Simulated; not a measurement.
Relaxation of a periodic cell of 49 atoms, NaZr16O32 (host ZrO2, host structure Pbca, interstitial Na), cell charge +1, to a largest force component of 0.03 eV/Å in at most 60 steps.

Method: DFT PBE, scalar-relativistic, plane waves, PAW. Settings: PAW set soft_1, cutoff 420 eV, k mesh 2x2x1, gaussian smearing 0.02 eV, no spin polarisation.

```xyz
49
Lattice="-5.2188 -5.3104 0.0000 5.2188 -5.3104 0.0000 0.0000 0.0000 10.2164" Properties=species:S:1:pos:R:3:forces:R:3
Zr -2.396 -6.154 1.411 0.10 -0.09 -0.22
Zr -0.214 -8.809 1.411 -0.12 0.01 -0.16
Zr 2.396 -3.499 3.697 0.10 -0.57 -0.77
Zr 0.214 -0.843 3.697 -1.26 -0.36 -1.55
Zr -0.214 -9.777 6.520 -2.11 0.74 0.96
Zr -2.396 -7.122 6.520 3.70 -11.23 5.34
Zr 2.396 -4.467 8.805 -0.06 -0.07 0.39
Zr 0.214 -1.812 8.805 -0.22 -0.21 0.70
O -0.863 -7.064 0.345 0.02 0.03 -0.10
O 3.472 -4.408 0.345 0.00 0.01 -0.06
O 1.299 -4.848 2.294 -0.03 0.00 0.16
O 1.310 -2.193 2.294 0.02 0.09 0.29
O 3.908 -4.848 2.814 0.10 0.01 0.27
O -1.299 -7.503 2.814 -0.05 0.06 0.25
O 0.863 -4.408 4.763 -0.14 0.07 0.23
O -3.472 -7.064 4.763 -0.21 -0.80 -0.24
O 3.472 -3.557 5.454 0.06 0.25 0.15
O -0.863 -6.212 5.454 -0.52 -0.05 0.22
O 1.299 -3.118 7.403 0.09 0.25 -0.34
O -3.908 -5.773 7.403 -0.77 -0.36 0.97
O -1.310 -8.428 7.922 -0.06 0.18 -0.35
O -1.299 -5.773 7.922 -0.46 0.07 -0.58
O 0.863 -3.557 9.871 -0.01 0.05 -0.08
O -3.472 -6.212 9.871 -0.04 0.05 -0.23
Zr 2.823 -6.154 1.411 0.00 0.02 -0.15
Zr -0.214 -3.499 1.411 0.03 0.01 -0.17
Zr -2.823 -3.499 3.697 0.19 1.44 -2.01
Zr 0.214 -6.154 3.697 0.46 -0.02 -0.86
Zr -0.214 -4.467 6.520 1.50 0.42 0.63
Zr 2.823 -7.122 6.520 -0.18 0.58 0.43
Zr -2.823 -4.467 8.805 0.07 0.47 1.40
Zr 0.214 -7.122 8.805 0.20 -0.02 0.52
O -0.863 -1.753 0.345 0.08 -0.03 -0.12
O -1.746 -4.408 0.345 -0.09 -0.02 -0.16
O -3.920 -4.848 2.294 0.02 0.00 0.34
O 1.310 -7.503 2.294 0.02 -0.08 0.19
O -1.310 -4.848 2.814 -0.17 -0.01 0.38
O -1.299 -2.193 2.814 0.02 -0.03 0.28
O 0.863 -9.719 4.763 -0.15 0.12 0.02
O 1.746 -7.064 4.763 0.02 -0.15 0.14
O -1.746 -3.557 5.454 -0.25 -0.54 -0.04
O -0.863 -0.902 5.454 0.29 0.03 -0.05
O 1.299 -8.428 7.403 0.08 -0.37 -0.38
O 1.310 -5.773 7.403 -0.10 -0.03 -0.20
O -1.310 -3.118 7.922 -0.05 -0.13 -0.21
O 3.920 -5.773 7.922 0.20 0.04 -0.20
O 0.863 -8.868 9.871 0.09 -0.03 -0.17
O 1.746 -6.212 9.871 -0.05 -0.02 -0.08
Na -2.935 -5.483 5.773 -0.34 10.25 -4.76
```

Where does it end, and by what steps?

The run converged. Limits of this set-up: coarse k mesh, a small cell, in which the defect meets its images, charged cell in a uniform background, uncorrected. After 5 steps the energy has fallen by 3.240 eV; Na49 moved furthest, 0.41 Å. The start is strongly strained (largest force component 11 eV/Å).

| step | energy less start (eV) | largest force component (eV/Å) | accepted |
| --- | --- | --- | --- |
| 0 | 0.0000 | 11.225 | yes |
| 1 | -2.3423 | 4.371 | yes |
| 2 | -3.0519 | 1.603 | yes |
| 3 | -3.2340 | 0.090 | yes |
| 4 | -3.2393 | 0.056 | yes |
| 5 | -3.2403 | 0.006 | yes |

```xyz
49
Lattice="-5.2188 -5.3104 0.0000 5.2188 -5.3104 0.0000 0.0000 0.0000 10.2164" Properties=species:S:1:pos:R:3
Zr -2.397 -6.149 1.422
Zr -0.234 -8.799 1.410
Zr 2.376 -3.473 3.691
Zr 0.199 -0.815 3.683
Zr -0.255 -9.823 6.549
Zr -2.354 -7.334 6.634
Zr 2.378 -4.530 8.847
Zr 0.199 -1.835 8.829
O -0.884 -7.077 0.329
O 3.483 -4.424 0.343
O 1.288 -4.816 2.305
O 1.295 -2.166 2.315
O 3.893 -4.826 2.820
O -1.309 -7.487 2.821
O 0.889 -4.417 4.791
O -3.479 -7.062 4.818
O 3.468 -3.597 5.470
O -0.888 -6.218 5.471
O 1.324 -3.181 7.446
O -3.919 -5.828 7.401
O -1.278 -8.525 7.975
O -1.315 -5.844 7.916
O 0.863 -3.569 9.893
O -3.486 -6.224 9.885
Zr 2.825 -6.123 1.422
Zr -0.213 -3.497 1.414
Zr -2.846 -3.374 3.573
Zr 0.191 -6.129 3.712
Zr -0.152 -4.494 6.542
Zr 2.843 -7.148 6.498
Zr -2.822 -4.501 8.836
Zr 0.234 -7.153 8.820
O -0.885 -1.762 0.334
O -1.735 -4.422 0.349
O -3.927 -4.813 2.270
O 1.286 -7.451 2.257
O -1.336 -4.821 2.834
O -1.310 -2.148 2.786
O 0.790 -9.636 4.701
O 1.736 -7.039 4.748
O -1.641 -3.452 5.353
O -0.869 -0.877 5.438
O 1.322 -8.491 7.365
O 1.304 -5.814 7.412
O -1.292 -3.177 7.894
O 3.901 -5.830 7.926
O 0.876 -8.871 9.877
O 1.725 -6.222 9.896
Na -2.796 -5.117 5.649
```

Whether the end is a true minimum wasn't checked by a vibrational analysis.

Run time: 59 s on 4 threads of AMD EPYC 7R43 64-Core Processor (Zen 3) (shared host), peak memory 2.6 GiB.
